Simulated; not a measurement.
# C₂H₇CdNO: single points with varied inputs, part 2 of 2

Gaussian basis; the settings change from run to run.

### 7 r2SCANh/def2-TZVPP

Options: charge +1, multiplicity 2, restricted open-shell orbitals, density fitting with def2-universal-jkfit, a point charge of 1.00 e beside it, D4 dispersion, high accuracy.

File in.yaml:

```yaml
crystal:
  periodic: [false, false, false]
  atoms:
    - {symbol: C, position_ang: [0.389802, 1.196289, 0.909365]}
    - {symbol: N, position_ang: [-0.326307, 0.125780, 0.263611]}
    - {symbol: C, position_ang: [-0.358169, -1.058725, 1.083211]}
    - {symbol: Cd, position_ang: [-0.223816, -0.061120, -1.723262]}
    - {symbol: O, position_ang: [-0.398817, -0.153180, -3.676722]}
    - {symbol: H, position_ang: [-0.087021, 1.440396, 1.871453]}
    - {symbol: H, position_ang: [1.445137, 0.960226, 1.132133]}
    - {symbol: H, position_ang: [0.373530, 2.106544, 0.304133]}
    - {symbol: H, position_ang: [0.639624, -1.468287, 1.319325]}
    - {symbol: H, position_ang: [-0.940086, -1.853739, 0.609441]}
    - {symbol: H, position_ang: [-0.841963, -0.835724, 2.046938]}
    - {symbol: H, position_ang: [0.405086, -0.453561, -4.105826]}
basis:
  gaussian: {orbitals: def2-TZVPP, fitting: {mean_field: def2-universal-jkfit}, point_charges: [{charge: 1.00, position_ang: [4.284, 0.708, -0.192]}]}
total_charge: 1
magnetization: {spin_polarized: false, initial_magnetization: 1}
hamiltonian: {xc: {name: r2SCANh}, dispersion: d4}
accuracy: high
```

Run with:

```
$ dft run in.yaml --threads 4 --pin off --events-out ev --progress --plain --max-ram 11315MiB
```

The program printed (excerpt; [...] marks lines left out):

```text
Functional definition: r2SCANh
  name "r2SCANh"
  cite "Bursch, Neugebauer, Ehlert & Grimme, J. Chem. Phys. 156, 134105 (2022) doi:10.1063/5.0086040"
  cite "Furness, Kaplan, Ning, Perdew & Sun, J. Phys. Chem. Lett. 11, 8208 (2020) doi:10.1021/acs.jpclett.0c02405"
  cite "Furness, Kaplan, Ning, Perdew & Sun, J. Phys. Chem. Lett. 11, 9248 (2020) doi:10.1021/acs.jpclett.0c03077"
  parent r2scan
[...]
685 factors; integrals over basis functions are off by at most 9.4e-1 eV
[...]
mean field -10279.09456633 eV, -377.7497578921 hartree, gradient 2.3e-8 eV, S^2 0.750000; 3 other end points of the search recorded, 0 dependent functions left out
reference -10279.09457075 eV, -377.7497580545 hartree; 27, 26 occupied and 251, 252 virtual orbitals, 685 factors
Total energy: -10279.14830712 eV, -377.7517328296 hartree
```

It took 32 s on 4 threads of Arm Neoverse V2, shared host; peak memory 1.1 GiB.

### 8 BLYP/def2-mTZVPP

This run has coordinates scaled by 1.25, D4 dispersion.

File in.yaml:

```yaml
crystal:
  periodic: [false, false, false]
  atoms:
    - {symbol: C, position_ang: [0.487252, 1.495362, 1.136706]}
    - {symbol: N, position_ang: [-0.407884, 0.157225, 0.329514]}
    - {symbol: C, position_ang: [-0.447712, -1.323406, 1.354014]}
    - {symbol: Cd, position_ang: [-0.279770, -0.076400, -2.154077]}
    - {symbol: O, position_ang: [-0.498521, -0.191475, -4.595903]}
    - {symbol: H, position_ang: [-0.108777, 1.800495, 2.339316]}
    - {symbol: H, position_ang: [1.806421, 1.200282, 1.415166]}
    - {symbol: H, position_ang: [0.466912, 2.633180, 0.380166]}
    - {symbol: H, position_ang: [0.799530, -1.835359, 1.649156]}
    - {symbol: H, position_ang: [-1.175107, -2.317174, 0.761802]}
    - {symbol: H, position_ang: [-1.052454, -1.044655, 2.558672]}
    - {symbol: H, position_ang: [0.506358, -0.566952, -5.132282]}
basis:
  gaussian: {orbitals: def2-mTZVPP}
hamiltonian: {xc: {name: BLYP}, dispersion: d4}
output: {forces: true}
```

Same command.

The program printed (excerpt; [...] marks lines left out):

```text
Functional definition: BLYP
  name "BLYP"
  cite "Becke, Phys. Rev. A 38, 3098 (1988) doi:10.1103/PhysRevA.38.3098"
  cite "Lee, Yang & Parr, Phys. Rev. B 37, 785 (1988) doi:10.1103/PhysRevB.37.785"
[...]
1448 factors; their error is unknown
[...]
mean field -10280.41083133 eV, -377.7981297387 hartree, gradient 1.9e-5 eV, S^2 0.000000; 2 other end points of the search recorded, 0 dependent functions left out
[...]
reference -10280.41124166 eV, -377.7981448182 hartree; 27, 27 occupied and 127, 127 virtual orbitals, 1448 factors
Total energy: -10280.89100697 eV, -377.8157758681 hartree
Atom 0 at     0.487252     1.495362     1.136706 Å, force     0.975700     0.476017     0.673649 eV/Å
Atom 1 at    -0.407884     0.157225     0.329514 Å, force     0.161203     0.153293     2.677887 eV/Å
Atom 2 at    -0.447712    -1.323406     1.354014 Å, force     0.531439    -0.864089     0.776685 eV/Å
Atom 3 at    -0.279770    -0.076400    -2.154077 Å, force     0.499432    -0.186830    -0.273824 eV/Å
Atom 4 at    -0.498521    -0.191475    -4.595903 Å, force     3.899321    -1.368454    -0.929614 eV/Å
Atom 5 at    -0.108777     1.800495     2.339316 Å, force     1.602934    -1.142317    -3.669261 eV/Å
Atom 6 at     1.806421     1.200282     1.415166 Å, force    -3.900602     0.827872    -0.860723 eV/Å
Atom 7 at     0.466912     2.633180     0.380166 Å, force    -0.090239    -3.661517     2.085479 eV/Å
Atom 8 at     0.799530    -1.835359     1.649156 Å, force    -3.663122     1.543954    -0.915807 eV/Å
Atom 9 at    -1.175107    -2.317174     0.761802 Å, force     2.199798     3.242325     1.553307 eV/Å
Atom 10 at    -1.052454    -1.044655     2.558672 Å, force     1.797635    -0.554878    -3.714642 eV/Å
Atom 11 at     0.506358    -0.566952    -5.132282 Å, force    -4.013497     1.534625     2.596863 eV/Å
Dipole moment:     0.302789    -0.061223     0.512525 e Å
```

Wall time 2 s (4 threads of Arm Neoverse V2, shared host).

Largest force 5.021 eV/Å, dipole 2.87 D.

### 9 wB97X-V/ANO-RCC-VTZP

Options: multiplicity 3, restricted open-shell orbitals, atoms shaken by 0.03 Å, the search for lower states set to full.

File in.yaml:

```yaml
crystal:
  periodic: [false, false, false]
  atoms:
    - {symbol: C, position_ang: [0.338141, 1.188303, 0.909902]}
    - {symbol: N, position_ang: [-0.354364, 0.094390, 0.253093]}
    - {symbol: C, position_ang: [-0.351200, -1.029591, 1.106888]}
    - {symbol: Cd, position_ang: [-0.286113, -0.050018, -1.741782]}
    - {symbol: O, position_ang: [-0.350044, -0.199586, -3.659970]}
    - {symbol: H, position_ang: [-0.096928, 1.459155, 1.891634]}
    - {symbol: H, position_ang: [1.447642, 0.963042, 1.128401]}
    - {symbol: H, position_ang: [0.374229, 2.103123, 0.313312]}
    - {symbol: H, position_ang: [0.546040, -1.466071, 1.351079]}
    - {symbol: H, position_ang: [-0.959375, -1.876945, 0.621754]}
    - {symbol: H, position_ang: [-0.828269, -0.836757, 2.059505]}
    - {symbol: H, position_ang: [0.443341, -0.483076, -4.135741]}
basis:
  gaussian: {orbitals: ANO-RCC-VTZP}
magnetization: {spin_polarized: false, initial_magnetization: 2}
hamiltonian: {xc: {name: wB97X-V}}
scf: {lower_state_search: full}
output: {forces: true}
```

Launched as before.

The program printed (excerpt; [...] marks lines left out):

```text
Functional definition: wB97X-V
  name "wB97X-V"
  cite "Mardirossian & Head-Gordon, Phys. Chem. Chem. Phys. 16, 9904 (2014) doi:10.1039/C3CP54374A"
  cite "Becke, J. Chem. Phys. 107, 8554 (1997) doi:10.1063/1.475007"
  cite "Vydrov & Van Voorhis, J. Chem. Phys. 133, 244103 (2010) doi:10.1063/1.3521275"
[...]
      + integral(e_c_pw_opposite_spin*poly(b97_u_opposite, cos0, cos1)) + vv10(b, c)
1993 factors; their error is unknown
453 factors; integrals over basis functions are off by at most 9.1e-6 eV
[...]
mean field -157935.41817728 eV, -5804.0195655435 hartree, gradient 4.5e-5 eV, S^2 2.000000; 10 other end points of the search recorded, 0 dependent functions left out
[...]
reference -157935.41818102 eV, -5804.0195656811 hartree; 42, 40 occupied and 244, 246 virtual orbitals, 1993 factors
Total energy: -157935.41818102 eV, -5804.0195656811 hartree
Relativity: scalar
[...]
Atom 2 at    -0.351200    -1.029591     1.106888 Å, force    -4.321691    -1.930325    -0.874895 eV/Å
Atom 3 at    -0.286113    -0.050018    -1.741782 Å, force     0.412948    -0.077930    -1.917234 eV/Å
Atom 4 at    -0.350044    -0.199586    -3.659970 Å, force    -0.081634    -0.270208    -2.523437 eV/Å
Atom 5 at    -0.096928     1.459155     1.891634 Å, force    -0.025341    -0.361927    -0.337515 eV/Å
Atom 6 at     1.447642     0.963042     1.128401 Å, force    -1.521880    -0.236856    -0.405448 eV/Å
Atom 7 at     0.374229     2.103123     0.313312 Å, force    -0.275587    -0.165216    -0.302259 eV/Å
Atom 8 at     0.546040    -1.466071     1.351079 Å, force     2.825961    -0.554645     0.206589 eV/Å
Atom 9 at    -0.959375    -1.876945     0.621754 Å, force     0.759405     1.105828     0.535463 eV/Å
Atom 10 at    -0.828269    -0.836757     2.059505 Å, force    -0.269944     0.369410     0.396160 eV/Å
Atom 11 at     0.443341    -0.483076    -4.135741 Å, force    -0.231303     0.092581     0.223622 eV/Å
Dipole moment:     0.141836     0.041719     1.643369 e Å
```

Wall time 4.4 min (4 threads of Arm Neoverse V2, shared host); peak memory 2.5 GiB.

Largest force 4.830 eV/Å, dipole 7.93 D.

### 10 B97/def2-mTZVP

Set apart from the defaults: coordinates scaled by 1.12, high accuracy.

File in.yaml:

```yaml
crystal:
  periodic: [false, false, false]
  atoms:
    - {symbol: C, position_ang: [0.436578, 1.339844, 1.018489]}
    - {symbol: N, position_ang: [-0.365464, 0.140874, 0.295245]}
    - {symbol: C, position_ang: [-0.401150, -1.185772, 1.213197]}
    - {symbol: Cd, position_ang: [-0.250674, -0.068454, -1.930053]}
    - {symbol: O, position_ang: [-0.446675, -0.171561, -4.117929]}
    - {symbol: H, position_ang: [-0.097464, 1.613244, 2.096027]}
    - {symbol: H, position_ang: [1.618553, 1.075453, 1.267989]}
    - {symbol: H, position_ang: [0.418353, 2.359329, 0.340629]}
    - {symbol: H, position_ang: [0.716379, -1.644481, 1.477644]}
    - {symbol: H, position_ang: [-1.052896, -2.076188, 0.682574]}
    - {symbol: H, position_ang: [-0.942999, -0.936011, 2.292570]}
    - {symbol: H, position_ang: [0.453697, -0.507989, -4.598525]}
basis:
  gaussian: {orbitals: def2-mTZVP}
hamiltonian: {xc: {name: B97}}
accuracy: high
output: {forces: true}
```

Same command.

The program printed (excerpt; [...] marks lines left out):

```text
Functional definition: B97
  name "B97"
  cite "Becke, J. Chem. Phys. 107, 8554 (1997) doi:10.1063/1.475007"
[...]
      + integral(e_c_pw_opposite_spin*poly(b97_u_opposite, cos0, cos1, cos2))
2940 factors; integrals over basis functions are off by at most 1.7e-8 eV
[...]
mean field -10287.27547188 eV, -378.0504006257 hartree, gradient 4.0e-8 eV, S^2 0.000000; 0 other end points of the search recorded, 0 dependent functions left out
[...]
reference -10287.27547496 eV, -378.0504007389 hartree; 27, 27 occupied and 108, 108 virtual orbitals, 2940 factors
Total energy: -10287.27547496 eV, -378.0504007389 hartree
Atom 0 at     0.436578     1.339844     1.018489 Å, force     0.272644    -0.107762     0.235595 eV/Å
Atom 1 at    -0.365464     0.140874     0.295245 Å, force     0.777690    -0.131586     1.634072 eV/Å
Atom 2 at    -0.401150    -1.185772     1.213197 Å, force     0.293952    -0.044167     0.230226 eV/Å
Atom 3 at    -0.250674    -0.068454    -1.930053 Å, force     0.176111    -0.066378    -0.102308 eV/Å
Atom 4 at    -0.446675    -0.171561    -4.117929 Å, force     3.043867    -1.005633     0.088468 eV/Å
Atom 5 at    -0.097464     1.613244     2.096027 Å, force     1.207062    -0.810012    -2.716736 eV/Å
Atom 6 at     1.618553     1.075453     1.267989 Å, force    -2.885077     0.609826    -0.645499 eV/Å
Atom 7 at     0.418353     2.359329     0.340629 Å, force    -0.063240    -2.687769     1.551408 eV/Å
Atom 8 at     0.716379    -1.644481     1.477644 Å, force    -2.708355     1.142729    -0.686493 eV/Å
Atom 9 at    -1.052896    -2.076188     0.682574 Å, force     1.618140     2.381114     1.160690 eV/Å
Atom 10 at    -0.942999    -0.936011     2.292570 Å, force     1.325934    -0.451164    -2.744466 eV/Å
Atom 11 at     0.453697    -0.507989    -4.598525 Å, force    -3.058728     1.170801     1.995043 eV/Å
Dipole moment:     0.337899    -0.089176     0.300852 e Å
```

It took 19 s on 4 threads of Arm Neoverse V2, shared host; peak memory 0.94 GiB.

Largest force 3.835 eV/Å, dipole 2.21 D.

### 11 The runs in one table

```csv
level,charge,multiplicity,geometry,functions,energy (eV),time
SPW92/def2-SVP,1,2,scaled,122,-10220.509,4.5 s
LC-wPBE/def2-SVP,0,1,scaled,122,-10278.210,1.2 s
PBEsol/def2-mTZVPP,1,2,relaxed,154,-10249.793,16 s
rPW86-PBE/STO-3G,0,3,relaxed,54,-152997.697,9 s
BHLYP/def2-SVP,1,2,relaxed,122,-10270.792,3.2 s
r2SCANh/def2-TZVPP,1,2,"relaxed, point charge",278,-10279.148,32 s
BLYP/def2-mTZVPP,0,1,scaled,154,-10280.891,2 s
wB97X-V/ANO-RCC-VTZP,0,3,shaken,286,-157935.418,4.4 min
B97/def2-mTZVP,0,1,scaled,135,-10287.275,19 s
```

### 12 What came out

This closing draws on all 2 parts.

| quantity | value |
| --- | --- |
| runs | 9 |
| quickest | LC-wPBE/def2-SVP, 1.2 s |
| slowest | wB97X-V/ANO-RCC-VTZP, 4.4 min |

In words: The runs differ in state or geometry as well as level, so their energies can't be set against each other. Run time spans a factor of 210, from LC-wPBE/def2-SVP to wB97X-V/ANO-RCC-VTZP. The jobs differ in tasks and options as well as level.
